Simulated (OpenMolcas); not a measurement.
# Re³⁺ among point charges: CASSCF and CASPT2 levels and susceptibility, part 2 of 2

Aim: the splitting of the states of Re³⁺ in the field of 6 point charges, its lowest levels with spin-orbit coupling and its magnetic susceptibility.

OpenMolcas 26.06; ANO-RCC-VDZP, DKH2, active space 4 electrons in 5 orbitals (5d), orbitals: per spin and parity. Surroundings: 6 point charges of -1.7 e arranged as an octahedron (Oh), 1.86 Å from the ion. The steps go on from the part before.

### Step 7. CASPT2: IPEA 0.25, imaginary shift 0.1 (closed shells correlated: 5s 5p)

Input file a.inp:

```
>>> COPY JOB001 $Project.JobIph
&CASPT2
Multistate=5 1 2 3 4 5
NoMult
Frozen=14 16
IPEA=0.25
Imaginary=0.1
MaxIter=60
WThr=0.0 0.3 0.05
PrWF=0.5
NoMix
>>> COPY JOB002 $Project.JobIph
&CASPT2
Multistate=45 1 2 3 4 5 6 7 8 9 10 11 12 13 14 15 16 17 18 19 20 21 22
23 24 25 26 27 28 29 30 31 32 33 34 35 36 37 38 39 40 41 42 43 44 45
NoMult
Frozen=14 16
IPEA=0.25
Imaginary=0.1
MaxIter=60
WThr=0.0 0.3 0.05
PrWF=0.5
NoMix
>>> COPY JOB003 $Project.JobIph
&CASPT2
Multistate=50 1 2 3 4 5 6 7 8 9 10 11 12 13 14 15 16 17 18 19 20 21 22
23 24 25 26 27 28 29 30 31 32 33 34 35 36 37 38 39 40 41 42 43 44 45 46
47 48 49 50
NoMult
Frozen=14 16
IPEA=0.25
Imaginary=0.1
MaxIter=60
WThr=0.0 0.3 0.05
PrWF=0.5
NoMix
```

The log of the run:

```text
Orbital specifications:
      -----------------------

      Symmetry species                           1   2
                                                ag  au
      Frozen orbitals                           14  16
      Inactive orbitals                          1   3
      Active orbitals                            5   0
      Secondary orbitals                        16  13
      Deleted orbitals                           0   0
      Number of basis functions                 36  32
Type of calculation                        SS-CASPT2
      Fock operator                              state-specific
      IPEA shift                                 0.25
      Real shift                                 0.00
      Imaginary shift                            0.10
      The input orbitals will be transformed to quasi-canonical
Reference energy:      -16683.5867564552
      E2 (Non-variational):      -0.1968011515
      Shift correction:          -0.0000833756
      E2 (Variational):          -0.1968845270
      Total energy:          -16683.7836409822
      Residual norm:              0.0000001416
      Reference weight:           0.96506
      Contributions to the CASPT2 correlation energy
      Active & Virtual Only:         -0.0215120607
      One Inactive Excited:          -0.0898514500
      Two Inactive Excited:          -0.0854376408
Reference energy:      -16683.5867564551
      E2 (Non-variational):      -0.1967940486
      Shift correction:          -0.0000833505
      E2 (Variational):          -0.1968773992
      Total energy:          -16683.7836338543
      Residual norm:              0.0000001115
      Reference weight:           0.96507
      Contributions to the CASPT2 correlation energy
      Active & Virtual Only:         -0.0215120325
      One Inactive Excited:          -0.0898442460
      Two Inactive Excited:          -0.0854377702
::    CASPT2 Root  1     Total energy: -16683.78364098
::    CASPT2 Root  2     Total energy: -16683.78363385
::    CASPT2 Root  3     Total energy: -16683.69324080
::    CASPT2 Root  4     Total energy: -16683.69324135
::    CASPT2 Root  5     Total energy: -16683.69263134
Orbital specifications:
      -----------------------

      Symmetry species                           1   2
                                                ag  au
      Frozen orbitals                           14  16
      Inactive orbitals                          1   3
      Active orbitals                            5   0
      Secondary orbitals                        16  13
      Deleted orbitals                           0   0
      Number of basis functions                 36  32
Type of calculation                        SS-CASPT2
      Fock operator                              state-specific
      IPEA shift                                 0.25
      Real shift                                 0.00
      Imaginary shift                            0.10
      The input orbitals will be transformed to quasi-canonical
Reference energy:      -16683.5925755115
      E2 (Non-variational):      -0.2038438570
      Shift correction:          -0.0001213825
      E2 (Variational):          -0.2039652395
      Total energy:          -16683.7965407510
      Residual norm:              0.0000008346
      Reference weight:           0.96142
      Contributions to the CASPT2 correlation energy
      Active & Virtual Only:         -0.0283156328
      One Inactive Excited:          -0.0872146395
      Two Inactive Excited:          -0.0883135847
Reference energy:      -16683.5925755115
      E2 (Non-variational):      -0.2038437218
      Shift correction:          -0.0001213851
      E2 (Variational):          -0.2039651069
      Total energy:          -16683.7965406184
      Residual norm:              0.0000008350
      Reference weight:           0.96142
      Contributions to the CASPT2 correlation energy
      Active & Virtual Only:         -0.0283153033
      One Inactive Excited:          -0.0872148671
      Two Inactive Excited:          -0.0883135514
::    CASPT2 Root  1     Total energy: -16683.79654075
::    CASPT2 Root  2     Total energy: -16683.79654062
::    CASPT2 Root  3     Total energy: -16683.79651220
::    CASPT2 Root  4     Total energy: -16683.71512384
::    CASPT2 Root  5     Total energy: -16683.71506743
::    CASPT2 Root  6     Total energy: -16683.71826906
::    CASPT2 Root  7     Total energy: -16683.71833550
::    CASPT2 Root  8     Total energy: -16683.71847202
::    CASPT2 Root  9     Total energy: -16683.71527867
::    CASPT2 Root 10     Total energy: -16683.71490111
::    CASPT2 Root 11     Total energy: -16683.71479115
::    CASPT2 Root 12     Total energy: -16683.70697808
::    CASPT2 Root 13     Total energy: -16683.70640222
::    CASPT2 Root 14     Total energy: -16683.69400011
::    CASPT2 Root 15     Total energy: -16683.69396208
::    CASPT2 Root 16     Total energy: -16683.66272099
::    CASPT2 Root 17     Total energy: -16683.66263910
::    CASPT2 Root 18     Total energy: -16683.66265080
::    CASPT2 Root 19     Total energy: -16683.65936721
::    CASPT2 Root 20     Total energy: -16683.65943010
::    CASPT2 Root 21     Total energy: -16683.65937558
::    CASPT2 Root 22     Total energy: -16683.62058709
::    CASPT2 Root 23     Total energy: -16683.62052677
::    CASPT2 Root 24     Total energy: -16683.62042906
::    CASPT2 Root 25     Total energy: -16683.61844530
::    CASPT2 Root 26     Total energy: -16683.61846284
::    CASPT2 Root 27     Total energy: -16683.61849390
::    CASPT2 Root 28     Total energy: -16683.61222135
::    CASPT2 Root 29     Total energy: -16683.61222607
::    CASPT2 Root 30     Total energy: -16683.60016438
Orbital specifications:
      -----------------------

      Symmetry species                           1   2
                                                ag  au
      Frozen orbitals                           14  16
      Inactive orbitals                          1   3
      Active orbitals                            5   0
      Secondary orbitals                        16  13
      Deleted orbitals                           0   0
      Number of basis functions                 36  32
Type of calculation                        SS-CASPT2
      Fock operator                              state-specific
      IPEA shift                                 0.25
      Real shift                                 0.00
      Imaginary shift                            0.10
      The input orbitals will be transformed to quasi-canonical
Reference energy:      -16683.5544231562
      E2 (Non-variational):      -0.2061691293
      Shift correction:          -0.0001226022
      E2 (Variational):          -0.2062917315
      Total energy:          -16683.7607148877
      Residual norm:              0.0000009310
      Reference weight:           0.96075
      Contributions to the CASPT2 correlation energy
      Active & Virtual Only:         -0.0295675850
      One Inactive Excited:          -0.0880670321
      Two Inactive Excited:          -0.0885345122
Reference energy:      -16683.5544231562
      E2 (Non-variational):      -0.2061623943
      Shift correction:          -0.0001216620
      E2 (Variational):          -0.2062840563
      Total energy:          -16683.7607072125
      Residual norm:              0.0000008563
      Reference weight:           0.96077
      Contributions to the CASPT2 correlation energy
      Active & Virtual Only:         -0.0295579511
      One Inactive Excited:          -0.0880678068
      Two Inactive Excited:          -0.0885366364
::    CASPT2 Root  1     Total energy: -16683.76071489
::    CASPT2 Root  2     Total energy: -16683.76070721
::    CASPT2 Root  3     Total energy: -16683.76069209
::    CASPT2 Root  4     Total energy: -16683.75714196
::    CASPT2 Root  5     Total energy: -16683.75716058
::    CASPT2 Root  6     Total energy: -16683.72714139
::    CASPT2 Root  7     Total energy: -16683.68318141
::    CASPT2 Root  8     Total energy: -16683.68318370
::    CASPT2 Root  9     Total energy: -16683.68299451
::    CASPT2 Root 10     Total energy: -16683.68082131
::    CASPT2 Root 11     Total energy: -16683.67572852
::    CASPT2 Root 12     Total energy: -16683.67523750
::    CASPT2 Root 13     Total energy: -16683.67526682
::    CASPT2 Root 14     Total energy: -16683.67324689
::    CASPT2 Root 15     Total energy: -16683.67366436
::    CASPT2 Root 16     Total energy: -16683.63047057
::    CASPT2 Root 17     Total energy: -16683.62275738
::    CASPT2 Root 18     Total energy: -16683.62231800
::    CASPT2 Root 19     Total energy: -16683.62227605
::    CASPT2 Root 20     Total energy: -16683.61976901
::    CASPT2 Root 21     Total energy: -16683.61996087
::    CASPT2 Root 22     Total energy: -16683.61995283
::    CASPT2 Root 23     Total energy: -16683.59029143
::    CASPT2 Root 24     Total energy: -16683.59034302
::    CASPT2 Root 25     Total energy: -16683.59033769
::    CASPT2 Root 26     Total energy: -16683.58751092
::    CASPT2 Root 27     Total energy: -16683.58756200
::    CASPT2 Root 28     Total energy: -16683.58438658
::    CASPT2 Root 29     Total energy: -16683.56538483
::    CASPT2 Root 30     Total energy: -16683.56564582
```

This run: 17 s of run time, 1 thread, shared host.

SS-CASPT2: lowest energy less the reference's lowest, -0.2040 hartree; reference weights 0.943 to 0.966.

Spin-free states, with their symmetry labels:

| state | degeneracy | E (cm-1) | free-ion L (%) |
| --- | --- | --- | --- |
| 3T1 | 3 | 0 | H (39) |
| 5E | 2 | 2830 | D (100) |
| 1T2 | 3 | 7863 | G (51) |
| 1E | 2 | 8643 | I (57) |
| 1A1 | 1 | 15229 | G (43) |
| 3T1 | 3 | 17157 | H (46) |
| 3E | 2 | 17873 | H (85) |
| 3T2 | 3 | 17896 | F (55) |
| 3A1 | 1 | 19655 | G (100) |
| 3A2 | 1 | 19781 | F (100) |
| 3E | 2 | 22507 | D (54) |
| 5T2 | 3 | 22714 | D (100) |
| 1T2 | 3 | 24891 | I (61) |
| 1A2 | 1 | 25395 | I (91) |
| 1T1 | 3 | 26583 | G (44) |
| 1E | 2 | 27012 | D (46) |
| 3T1 | 3 | 29379 | G (34) |
| 3T2 | 3 | 30099 | D (40) |
| 1A1 | 1 | 36446 | G (79) |
| 1T1 | 3 | 38206 | G (48) |
| 3T1 | 3 | 38631 | H (50) |
| 1T2 | 3 | 38767 | F (62) |
| 3T2 | 3 | 39080 | H (57) |
| 3E | 2 | 40451 | D (44) |

With spin-orbit coupling:

```json
{"E (cm-1)": "0", "Degeneracy": "1", "Label": "A1", "2S+1": "3"}
{"E (cm-1)": "3520", "Degeneracy": "3", "Label": "T1", "2S+1": "3"}
{"E (cm-1)": "6150", "Degeneracy": "2", "Label": "E", "2S+1": "3"}
{"E (cm-1)": "6580", "Degeneracy": "3", "Label": "T2", "2S+1": "3"}
{"E (cm-1)": "10620", "Degeneracy": "1", "Label": "A2", "2S+1": "5"}
{"E (cm-1)": "11130", "Degeneracy": "3", "Label": "T2", "2S+1": "5"}
{"E (cm-1)": "11760", "Degeneracy": "2", "Label": "E", "2S+1": "5"}
{"E (cm-1)": "12350", "Degeneracy": "3", "Label": "T1", "2S+1": "5"}
{"E (cm-1)": "12360", "Degeneracy": "1", "Label": "A1", "2S+1": "5"}
{"E (cm-1)": "14820", "Degeneracy": "3", "Label": "T2", "2S+1": "1"}
{"E (cm-1)": "15490", "Degeneracy": "2", "Label": "E", "2S+1": "1"}
{"E (cm-1)": "20290", "Degeneracy": "1", "Label": "A1", "2S+1": "3"}
{"E (cm-1)": "21840", "Degeneracy": "3", "Label": "T1", "2S+1": "3"}
{"E (cm-1)": "23220", "Degeneracy": "3", "Label": "T1", "2S+1": "3"}
{"E (cm-1)": "24150", "Degeneracy": "2", "Label": "E", "2S+1": "3"}
{"E (cm-1)": "24860", "Degeneracy": "3", "Label": "T2", "2S+1": "3"}
{"E (cm-1)": "25080", "Degeneracy": "1", "Label": "A1", "2S+1": "1"}
{"E (cm-1)": "25370", "Degeneracy": "3", "Label": "T1", "2S+1": "3"}
{"E (cm-1)": "25580", "Degeneracy": "3", "Label": "T2", "2S+1": "3"}
{"E (cm-1)": "26190", "Degeneracy": "3", "Label": "T2", "2S+1": "3"}
{"E (cm-1)": "26560", "Degeneracy": "3", "Label": "T2", "2S+1": "3"}
{"E (cm-1)": "26800", "Degeneracy": "2", "Label": "E", "2S+1": "3"}
{"E (cm-1)": "27350", "Degeneracy": "3", "Label": "T1", "2S+1": "3"}
{"E (cm-1)": "27750", "Degeneracy": "1", "Label": "A2", "2S+1": "3"}
```

Powder χT (cm³ K/mol): 0.00 at 2 K, 0.00 at 5 K, 0.01 at 10 K, 0.01 at 20 K, 0.03 at 50 K, 0.06 at 100 K, 0.10 at 150 K, 0.13 at 200 K, 0.16 at 250 K, 0.19 at 300 K.

A ligand-field fit to the states below 45000 cm-1 gives 10Dq = 20341 cm-1, B = 599 cm-1 and C = 2861 cm-1 (C/B = 4.77), with a deviation of 533 cm-1.

### Step 8. The methods side by side

A. CASSCF
B. SS-CASPT2, IPEA 0.25, imaginary shift 0.1 (closed shells correlated: 5s 5p)

| method | ground state | first state of that spin (cm-1) | first gap with spin-orbit (cm-1) | χT at 300 K |
| --- | --- | --- | --- | --- |
| A | 3T1 | 3E 17110 | 3308.7 | 0.21 |
| B | 3T1 | 3T1 17160 | 3521.3 | 0.19 |

### Step 9. What came out

The summary covers parts 1 to 2.

| quantity | value |
| --- | --- |
| method | SS-CASPT2, IPEA 0.25, imaginary shift 0.1 (closed shells correlated: 5s 5p) |
| spin-free ground state | 3T1, 3-fold in its orbital part |
| first state of the same spin within the active space | 3T1 at 17200 cm⁻¹ |
| lowest level | 1-fold A1 |
| next level | 3521.3 cm⁻¹ |
| χT at 300 K | 0.19 cm³ K/mol |
| effective moment at 300 K | 1.24 μB |

Cost by method:

| method | time of its own steps | time with the reference |
| --- | --- | --- |
| A. CASSCF | 37 s | 37 s |
| B. SS-CASPT2, IPEA 0.25, imaginary shift 0.1, +5s 5p | 17 s | 54 s |

Times are of one thread on a shared host.

**Reading.** The spin-free ground state (3T1) comes to 39 % from free-ion H terms and has less than the highest spin computed. χT at 300 K is 0.19, against 1.00 cm³ K/mol for the spin alone, so spin-orbit coupling lowers it. A ligand-field fit to the states below 45000 cm-1 gives 10Dq = 20341 cm-1, B = 599 cm-1 and C = 2861 cm-1 (C/B = 4.77), with a deviation of 533 cm-1. CASPT2 does not keep the components of a term degenerate, and the means are used. The field of point charges can differ much from that of real complexes. With metal d orbitals alone active, the gaps between spin states are rough; where two lie within a few thousand cm-1, their order is open. This is an electrostatic model: the charges have no orbitals.

Timing: of two timed runs behind this, the shorter needed 17 s of wall time and the longer 37 s, on one thread (processor not recorded).
